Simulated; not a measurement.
# VRu: magnetic order and moments

Aim, for VRu: see how the held total moment moves the results.

Method: DFT PBE, scalar-relativistic, plane waves, PAW.

## Step 1: The structure to begin with

Symmetry: P4/mmm, No. 123, tetragonal system. Conventional cell: a = 2.960 Å, b = 2.960 Å, c = 3.090 Å, α = 90.00°, β = 90.00°, γ = 90.00°. V (site symmetry 4/mmm) has 8 Ru at 2.60 Å and 6 V at 2.96 to 3.09 Å as nearest neighbours. Ru (site symmetry 4/mmm) is surrounded by 8 V at 2.60 Å and 6 Ru at 2.96 to 3.09 Å.

As a file:

```
V Ru
1.0
     2.96000    0.00000    0.00000
     0.00000    2.96000    0.00000
     0.00000    0.00000    3.09000
V Ru
1 1
Direct
  0.50000 0.50000 0.50000
  0.00000 0.00000 0.00000
```

The structure comes from the Crystallography Open Database; it is used as listed.

## Step 2: The base input

input.yaml reads:

```yaml
crystal:
  lattice:
    - [2.96, 0.0, 0.0]
    - [0.0, 2.96, 0.0]
    - [0.0, 0.0, 3.09]
  atoms:
    - { symbol: V, position: [0.5, 0.5, 0.5] }
    - { symbol: Ru, position: [0.0, 0.0, 0.0] }
basis:
  ecutwfc: 420
kpoints:
  mp_grid: { grid: [14, 14, 14] }
hamiltonian:
  xc: pbe
scf:
  occupations: { method: gaussian, width: 0.1 }
output:
  forces: true
  stress: true
  eigenvalues: true
  populations: true
  write_density: true
  write_potential: true
  elf: true
  volumetric_format: npy
```

It was run beforehand and gave: -4395.7687 eV/atom at zero smearing, pressure 0.78 GPa, largest force 0.000 eV/Å, no gap on the mesh, in 6 SCF cycles and 12 s.

## Step 3: Held total moment: 0 μB

input.yaml: that of step 2 with these lines changed.

```diff
@@ -16,2 +16,3 @@
   occupations: { method: gaussian, width: 0.1 }
+  lower_state_search: "off"
 output:
@@ -20,6 +21,5 @@
   eigenvalues: true
-  populations: true
-  write_density: true
-  write_potential: true
-  elf: true
-  volumetric_format: npy
+magnetization:
+  spin_polarized: true
+  initial_magnetization: 0.0
+  spin_locking: { lock_magnetization: hard }
```

Command:

```
> dft run input.yaml --threads 1 --pin off --max-ram 2560MiB --backend cpu --events-out ev --progress --plain --runs-dir out
```

Output (excerpt; [...] marks lines left out):

```text
Warning: output.stress: scf.convergence.dr2_threshold = 1e-7 eV (the SCF's general default) is looser than the 2e-10 eV advised for a printed stress (1e-10 eV for each atom of the cell: 2). What an SCF threshold leaves in a stress goes as its square root, and in the free energy as the [...]
Warning: RAYON_NUM_THREADS=1 ignored (pool sized by the plan → 1); use --threads N
[...]
Pseudopotentials: kind: paw
Pseudopotential: V, paw, valence charge 13, recommended cutoff 420 eV (normal), V.paw
Pseudopotential: Ru, paw, valence charge 16, recommended cutoff 420 eV (normal), Ru.paw
Functional definition: PBE
[...]
Crystal: 2 atoms, lattice volume = 27.073 Å³
Basis set: ecut = 420 eV, 511 PW (Γ), exchange–correlation on 40×40×48 points (8 copies of the dense FFT grid, shifted against one another)
Bands: 19, of which v1, the nominal top of the filled ones, is band 15 counted from 1 (14 counted from 0)
Symmetry: 16 space group operations
Space group: P4/mmm (ITA 123), of the structure as read, at distance tolerance 3.0e-5 Å
k-points: 288 of 2744
[...]
SCF iter   1: F=—  HF=-8797.012508 eV  |F-HF|=—  |Δ(HF+E_count)|=         —  Δρ=1.92e-1 (↑1.92e-1 ↓1.92e-1)  dr2=6.39e1  dr2_m=0.00e0  M=0.000 μB ∫|m|=0.000 μB  β_m=0.30  ethr=3.10e-3  ⟨swp⟩=5.0  Hψ=24054  notcnv=0
[...]
SCF iter  11: F=-8791.546019 eV  HF=-8791.546019 eV  |F-HF|=1.66e-9  |Δ(HF+E_count)|=   6.26e-8  Δρ=1.28e-6 (↑1.28e-6 ↓1.28e-6)  dr2=1.87e-9  dr2_m=0.00e0  M=0.000 μB ∫|m|=0.000 μB  ethr=3.45e-10  ⟨swp⟩=3.4  Hψ=17984  notcnv=0
[...]
SCF converged after 11 iterations
Stability checked in part: among states of this total moment the steps that led to this state did not find it unstable. No probe was made; neither looks for a lower state of another moment (fixed_total_moment; see scf.lower_state_search)
Magnetization: 0.0000 μB (14.5000 up, 14.5000 down)
Absolute magnetization: 0.0000 μB (∫|ρ↑−ρ↓|)
Spin contamination: 0.0000 ħ² per cell (⟨S²⟩ above its minimum at these occupations)
Per-site moments (μB) at R_I (Å): [(0.0, 1.073120553645419), (0.0, 1.073120553645419)]
Free energy (F): -8791.546019 eV
[...]
E sigma→0 (E₀):  -8791.537442 eV
Entropy (-TS):   -0.017154 eV (-8.577 meV/atom)
Fermi energy:    20.681010 (↑ 20.681010, ↓ 20.681010) eV
[...]
--- Forces (eV/Å), atoms counted from 1 ---
  atom   1  V      0.00000000    -0.00000000     0.00000000
  atom   2  Ru    -0.00000000     0.00000000     0.00000000
[...]
--- Stress (GPa, compression-positive) ---
        1.809769       0.000000       0.000000
        0.000000       1.809769       0.000000
        0.000000       0.000000      -1.284379
  P = ⅓ Tr σ = 0.7784 GPa (7.784 kbar)
--- Band table (eV; the first three rows and the last of 576) ---
  k-point 0 ↑: bands = ["-52.5296", "-44.1551", "-22.5175", "-22.4326", "-22.4326", "-17.9030", "-17.8779", "-17.8779", "12.7250", "15.0145", "15.1085", "18.4960", "18.4960", "18.8791", "21.1108", "21.5297", "22.8288", "22.9246", "22.9246"]
[...]
```

It took 11 s on 1 thread of Arm Neoverse V1, shared host; peak memory 0.45 GiB.

Result: -4395.7687 eV/atom at zero smearing, pressure 0.78 GPa and no gap on the mesh. The log warns that no starting moments were given.

## Step 4: Held total moment set to 0.38 μB

input.yaml: that of step 3 with these lines changed.

```diff
@@ -23,3 +23,3 @@
   spin_polarized: true
-  initial_magnetization: 0.0
+  initial_magnetization: 0.38
   spin_locking: { lock_magnetization: hard }
```

Command:

```
> dft run input.yaml --threads 1 --pin off --max-ram 2560MiB --backend cpu --events-out ev --progress --plain --runs-dir out
```

Output (excerpt; [...] marks lines left out):

```text
[...]
SCF converged after 14 iterations
Stability checked in part: among states of this total moment the steps that led to this state did not find it unstable. No probe was made; neither looks for a lower state of another moment (fixed_total_moment; see scf.lower_state_search)
Magnetization: 0.3800 μB (14.6900 up, 14.3100 down)
Absolute magnetization: 0.4322 μB (∫|ρ↑−ρ↓|, with the PAW one-centre terms)
Spin contamination: 0.0077 ħ² per cell (⟨S²⟩ above its minimum at these occupations)
Per-site moments (μB) at R_I (Å): [(0.35253143940941345, 1.073120553645419), (-0.01484086831624212, 1.073120553645419)]
Free energy (F): -8791.547117 eV
[...]
E sigma→0 (E₀):  -8791.538278 eV
Entropy (-TS):   -0.017677 eV (-8.838 meV/atom)
Fermi energy:    20.672555 (↑ 20.666527, ↓ 20.678583) eV
[...]
--- Forces (eV/Å), atoms counted from 1 ---
  atom   1  V      0.00000000     0.00000000     0.00000000
  atom   2  Ru    -0.00000000    -0.00000000     0.00000000
[...]
--- Stress (GPa, compression-positive) ---
        2.279659       0.000000       0.000000
        0.000000       2.279659       0.000000
        0.000000       0.000000      -1.352979
  P = ⅓ Tr σ = 1.0688 GPa (10.688 kbar)
--- Band table (eV; the first three rows and the last of 576) ---
  k-point 0 ↑: bands = ["-52.5201", "-44.3234", "-22.5095", "-22.4231", "-22.4231", "-18.0761", "-18.0412", "-18.0412", "12.6883", "14.9845", "15.0771", "18.4473", "18.4473", "18.8406", "21.0219", "21.4459", "22.7158", "22.7966", "22.7966"]
[...]
```

It took 26 s on 1 thread of Arm Neoverse V1, shared host; peak memory 0.49 GiB.

Read-out: -4395.7691 eV/atom at zero smearing, pressure 1.07 GPa and no gap on the mesh. Site moments in spheres: V +0.35 μB; cell moment 0.38 μB.

## Step 5: Held total moment set to 0.75 μB

input.yaml: that of step 4 with these lines changed.

```diff
@@ -23,3 +23,3 @@
   spin_polarized: true
-  initial_magnetization: 0.38
+  initial_magnetization: 0.75
   spin_locking: { lock_magnetization: hard }
```

Command:

```
> dft run input.yaml --threads 1 --pin off --max-ram 2560MiB --backend cpu --events-out ev --progress --plain --runs-dir out
```

Output (excerpt; [...] marks lines left out):

```text
Warning: output.stress: scf.convergence.dr2_threshold = 1e-7 eV (the SCF's general default) is looser than the 2e-10 eV advised for a printed stress (1e-10 eV for each atom of the cell: 2). What an SCF threshold leaves in a stress goes as its square root, and in the free energy as the [...]
Warning: RAYON_NUM_THREADS=1 ignored (pool sized by the plan → 1); use --threads N
[...]
Pseudopotentials: kind: paw
Pseudopotential: V, paw, valence charge 13, recommended cutoff 420 eV (normal), V.paw
Pseudopotential: Ru, paw, valence charge 16, recommended cutoff 420 eV (normal), Ru.paw
Functional definition: PBE
[...]
Crystal: 2 atoms, lattice volume = 27.073 Å³
Basis set: ecut = 420 eV, 511 PW (Γ), exchange–correlation on 40×40×48 points (8 copies of the dense FFT grid, shifted against one another)
Bands: 19, of which v1, the nominal top of the filled ones, is band 15 counted from 1 (14 counted from 0)
Symmetry: 16 space group operations
Space group: P4/mmm (ITA 123), of the structure as read, at distance tolerance 3.0e-5 Å
[...]
Magnetization: 0.7500 μB (14.8750 up, 14.1250 down)
Absolute magnetization: 0.8247 μB (∫|ρ↑−ρ↓|, with the PAW one-centre terms)
Spin contamination: 0.0164 ħ² per cell (⟨S²⟩ above its minimum at these occupations)
Per-site moments (μB) at R_I (Å): [(0.6777520245342061, 1.073120553645419), (-0.013193296617495229, 1.073120553645419)]
Free energy (F): -8791.543454 eV
[...]
E sigma→0 (E₀):  -8791.536582 eV
Entropy (-TS):   -0.013744 eV (-6.872 meV/atom)
Fermi energy:    20.604737 (↑ 20.656567, ↓ 20.552907) eV
[...]
--- Forces (eV/Å), atoms counted from 1 ---
  atom   1  V      0.00000000     0.00000000     0.00000000
  atom   2  Ru    -0.00000000     0.00000000     0.00000000
[...]
--- Stress (GPa, compression-positive) ---
        3.514060       0.000000       0.000000
        0.000000       3.514060       0.000000
        0.000000       0.000000      -1.312003
  P = ⅓ Tr σ = 1.9054 GPa (19.054 kbar)
--- Band table (eV; the first three rows and the last of 576) ---
  k-point 0 ↑: bands = ["-52.5062", "-44.4578", "-22.5016", "-22.4083", "-22.4083", "-18.2085", "-18.1761", "-18.1761", "12.6528", "14.9549", "15.0442", "18.4084", "18.4084", "18.8129", "20.9310", "21.3694", "22.6368", "22.7039", "22.7039"]
[...]
```

Wall time 29 s (1 thread of Arm Neoverse V1, shared host); peak memory 0.5 GiB.

This run gives -4395.7683 eV/atom at zero smearing, pressure 1.91 GPa and no gap on the mesh. Site moments in spheres: V +0.68 μB; cell moment 0.75 μB.

## Step 6: Held total moment: 1.12 μB

input.yaml: that of step 5 with these lines changed.

```diff
@@ -23,3 +23,3 @@
   spin_polarized: true
-  initial_magnetization: 0.75
+  initial_magnetization: 1.12
   spin_locking: { lock_magnetization: hard }
```

Command:

```
> dft run input.yaml --threads 1 --pin off --max-ram 2560MiB --backend cpu --events-out ev --progress --plain --runs-dir out
```

Output (excerpt; [...] marks lines left out):

```text
Warning: output.stress: scf.convergence.dr2_threshold = 1e-7 eV (the SCF's general default) is looser than the 2e-10 eV advised for a printed stress (1e-10 eV for each atom of the cell: 2). What an SCF threshold leaves in a stress goes as its square root, and in the free energy as the [...]
Warning: RAYON_NUM_THREADS=1 ignored (pool sized by the plan → 1); use --threads N
[...]
Pseudopotentials: kind: paw
Pseudopotential: V, paw, valence charge 13, recommended cutoff 420 eV (normal), V.paw
Pseudopotential: Ru, paw, valence charge 16, recommended cutoff 420 eV (normal), Ru.paw
Functional definition: PBE
[...]
Crystal: 2 atoms, lattice volume = 27.073 Å³
Basis set: ecut = 420 eV, 511 PW (Γ), exchange–correlation on 40×40×48 points (8 copies of the dense FFT grid, shifted against one another)
Bands: 20, of which v1, the nominal top of the filled ones, is band 15 counted from 1 (14 counted from 0)
Symmetry: 16 space group operations
Space group: P4/mmm (ITA 123), of the structure as read, at distance tolerance 3.0e-5 Å
[...]
an eigenvalue changed by more than its tolerance at an iteration that met the thresholds in force, so the SCF went on 2 times, its first undamped step at iteration 12: the last check found none over its tolerance
Magnetization: 1.1200 μB (15.0600 up, 13.9400 down)
Absolute magnetization: 1.1628 μB (∫|ρ↑−ρ↓|, with the PAW one-centre terms)
Spin contamination: 0.0246 ħ² per cell (⟨S²⟩ above its minimum at these occupations)
Per-site moments (μB) at R_I (Å): [(0.9380760844360171, 1.073120553645419), (0.030707998019061766, 1.073120553645419)]
Free energy (F): -8791.483009 eV
[...]
E sigma→0 (E₀):  -8791.476789 eV
Entropy (-TS):   -0.012441 eV (-6.220 meV/atom)
Fermi energy:    20.395433 (↑ 20.696887, ↓ 20.093980) eV
[...]
--- Forces (eV/Å), atoms counted from 1 ---
  atom   1  V      0.00000000     0.00000000     0.00000000
  atom   2  Ru    -0.00000000    -0.00000000     0.00000000
[...]
--- Stress (GPa, compression-positive) ---
        4.096107       0.000000       0.000000
        0.000000       4.096107       0.000000
        0.000000       0.000000       1.591271
  P = ⅓ Tr σ = 3.2612 GPa (32.612 kbar)
--- Band table (eV; the first three rows and the last of 576) ---
[... band rows left out ...]
[...]
```

It took 31 s on 1 thread of Arm Neoverse V1, shared host; peak memory 0.5 GiB.

Result: -4395.7384 eV/atom at zero smearing, pressure 3.26 GPa and no gap on the mesh. Site moments in spheres: V +0.94 μB; cell moment 1.12 μB.

## Step 7: Held total moment set to 1.5 μB

input.yaml: that of step 6 with these lines changed.

```diff
@@ -23,3 +23,3 @@
   spin_polarized: true
-  initial_magnetization: 1.12
+  initial_magnetization: 1.5
   spin_locking: { lock_magnetization: hard }
```

Command:

```
> dft run input.yaml --threads 1 --pin off --max-ram 2560MiB --backend cpu --events-out ev --progress --plain --runs-dir out
```

Output (excerpt; [...] marks lines left out):

```text
[...]
SCF converged after 12 iterations
Stability checked in part: among states of this total moment the steps that led to this state did not find it unstable. No probe was made; neither looks for a lower state of another moment (fixed_total_moment; see scf.lower_state_search)
Magnetization: 1.5000 μB (15.2500 up, 13.7500 down)
Absolute magnetization: 1.5183 μB (∫|ρ↑−ρ↓|, with the PAW one-centre terms)
Spin contamination: 0.0285 ħ² per cell (⟨S²⟩ above its minimum at these occupations)
Per-site moments (μB) at R_I (Å): [(1.1490762369315255, 1.073120553645419), (0.10996371805185581, 1.073120553645419)]
Free energy (F): -8791.314247 eV
[...]
E sigma→0 (E₀):  -8791.307467 eV
Entropy (-TS):   -0.013560 eV (-6.780 meV/atom)
Fermi energy:    20.214472 (↑ 20.774522, ↓ 19.654421) eV
[...]
--- Forces (eV/Å), atoms counted from 1 ---
  atom   1  V      0.00000000     0.00000000     0.00000000
  atom   2  Ru    -0.00000000    -0.00000000     0.00000000
[...]
--- Stress (GPa, compression-positive) ---
        4.761142       0.000000       0.000000
        0.000000       4.761142       0.000000
        0.000000       0.000000       5.341038
  P = ⅓ Tr σ = 4.9544 GPa (49.544 kbar)
--- Band table (eV; the first three rows and the last of 576) ---
  k-point 0 ↑: bands = ["-52.4304", "-44.4968", "-22.4271", "-22.3501", "-22.3501", "-18.2667", "-18.2201", "-18.2201", "12.5518", "14.8910", "14.9727", "18.4107", "18.4107", "18.8149", "20.8449", "21.2957", "22.6357", "22.6928", "22.6928", "28.8430"]
[...]
```

It took 22 s on 1 thread of Arm Neoverse V1, shared host; peak memory 0.5 GiB.

Result: -4395.6537 eV/atom at zero smearing, pressure 4.95 GPa and no gap on the mesh. Site moments in spheres: V +1.15, Ru +0.11 μB; cell moment 1.50 μB.

## Step 8: Held total moment set to 1.88 μB

input.yaml: that of step 7 with these lines changed.

```diff
@@ -23,3 +23,3 @@
   spin_polarized: true
-  initial_magnetization: 1.5
+  initial_magnetization: 1.88
   spin_locking: { lock_magnetization: hard }
```

Command:

```
> dft run input.yaml --threads 1 --pin off --max-ram 2560MiB --backend cpu --events-out ev --progress --plain --runs-dir out
```

Output (excerpt; [...] marks lines left out):

```text
[...]
SCF converged after 13 iterations
Stability checked in part: among states of this total moment the steps that led to this state did not find it unstable. No probe was made; neither looks for a lower state of another moment (fixed_total_moment; see scf.lower_state_search)
Magnetization: 1.8800 μB (15.4400 up, 13.5600 down)
Absolute magnetization: 1.8802 μB (∫|ρ↑−ρ↓|, with the PAW one-centre terms)
Spin contamination: 0.0275 ħ² per cell (⟨S²⟩ above its minimum at these occupations)
Per-site moments (μB) at R_I (Å): [(1.318859101119659, 1.073120553645419), (0.2421951128697391, 1.073120553645419)]
Free energy (F): -8791.071969 eV
[...]
E sigma→0 (E₀):  -8791.064245 eV
Entropy (-TS):   -0.015447 eV (-7.724 meV/atom)
Fermi energy:    20.162792 (↑ 20.859259, ↓ 19.466324) eV
[...]
--- Forces (eV/Å), atoms counted from 1 ---
  atom   1  V      0.00000000    -0.00000000     0.00000000
  atom   2  Ru    -0.00000000    -0.00000000     0.00000000
[...]
--- Stress (GPa, compression-positive) ---
        5.595955       0.000000       0.000000
        0.000000       5.595955       0.000000
        0.000000       0.000000      10.175874
  P = ⅓ Tr σ = 7.1226 GPa (71.226 kbar)
--- Band table (eV; the first three rows and the last of 576) ---
  k-point 0 ↑: bands = ["-52.4272", "-44.4551", "-22.4113", "-22.3644", "-22.3644", "-18.2391", "-18.1822", "-18.1822", "12.5033", "14.8626", "14.9390", "18.4014", "18.4014", "18.7862", "20.8503", "21.3011", "22.6361", "22.7022", "22.7022", "28.7984"]
[...]
```

It took 24 s on 1 thread of Arm Neoverse V1, shared host; peak memory 0.5 GiB.

Read-out: -4395.5321 eV/atom at zero smearing, pressure 7.12 GPa and no gap on the mesh. Site moments in spheres: V +1.32, Ru +0.24 μB; cell moment 1.88 μB.

## Step 9: Held total moment set to 2.25 μB

input.yaml: that of step 8 with these lines changed.

```diff
@@ -23,3 +23,3 @@
   spin_polarized: true
-  initial_magnetization: 1.88
+  initial_magnetization: 2.25
   spin_locking: { lock_magnetization: hard }
```

Command:

```
> dft run input.yaml --threads 1 --pin off --max-ram 2560MiB --backend cpu --events-out ev --progress --plain --runs-dir out
```

Output (excerpt; [...] marks lines left out):

```text
Warning: output.stress: scf.convergence.dr2_threshold = 1e-7 eV (the SCF's general default) is looser than the 2e-10 eV advised for a printed stress (1e-10 eV for each atom of the cell: 2). What an SCF threshold leaves in a stress goes as its square root, and in the free energy as the [...]
Warning: RAYON_NUM_THREADS=1 ignored (pool sized by the plan → 1); use --threads N
[...]
Pseudopotentials: kind: paw
Pseudopotential: V, paw, valence charge 13, recommended cutoff 420 eV (normal), V.paw
Pseudopotential: Ru, paw, valence charge 16, recommended cutoff 420 eV (normal), Ru.paw
Functional definition: PBE
[...]
Crystal: 2 atoms, lattice volume = 27.073 Å³
Basis set: ecut = 420 eV, 511 PW (Γ), exchange–correlation on 40×40×48 points (8 copies of the dense FFT grid, shifted against one another)
Bands: 20, of which v1, the nominal top of the filled ones, is band 15 counted from 1 (14 counted from 0)
Symmetry: 16 space group operations
Space group: P4/mmm (ITA 123), of the structure as read, at distance tolerance 3.0e-5 Å
[...]
an eigenvalue changed by more than its tolerance at an iteration that met the thresholds in force, so the SCF went on 1 time: the last check found none over its tolerance
Magnetization: 2.2500 μB (15.6250 up, 13.3750 down)
Absolute magnetization: 2.2500 μB (∫|ρ↑−ρ↓|, with the PAW one-centre terms)
Spin contamination: 0.0237 ħ² per cell (⟨S²⟩ above its minimum at these occupations)
Per-site moments (μB) at R_I (Å): [(1.4582135227893462, 1.073120553645419), (0.4065219220029826, 1.073120553645419)]
Free energy (F): -8790.798440 eV
[...]
E sigma→0 (E₀):  -8790.790298 eV
Entropy (-TS):   -0.016284 eV (-8.142 meV/atom)
Fermi energy:    20.169420 (↑ 20.948987, ↓ 19.389852) eV
[...]
--- Forces (eV/Å), atoms counted from 1 ---
  atom   1  V      0.00000000     0.00000000     0.00000000
  atom   2  Ru    -0.00000000     0.00000000     0.00000000
[...]
--- Stress (GPa, compression-positive) ---
        7.313179       0.000000       0.000000
        0.000000       7.313179       0.000000
        0.000000       0.000000      14.291371
  P = ⅓ Tr σ = 9.6392 GPa (96.392 kbar)
--- Band table (eV; the first three rows and the last of 576) ---
[... band rows left out ...]
[...]
```

It took 28 s on 1 thread of Arm Neoverse V1, shared host; peak memory 0.5 GiB.

This run gives -4395.3951 eV/atom at zero smearing, pressure 9.64 GPa and no gap on the mesh. Site moments in spheres: V +1.46, Ru +0.41 μB; cell moment 2.25 μB.

[end of part 1 of 2]
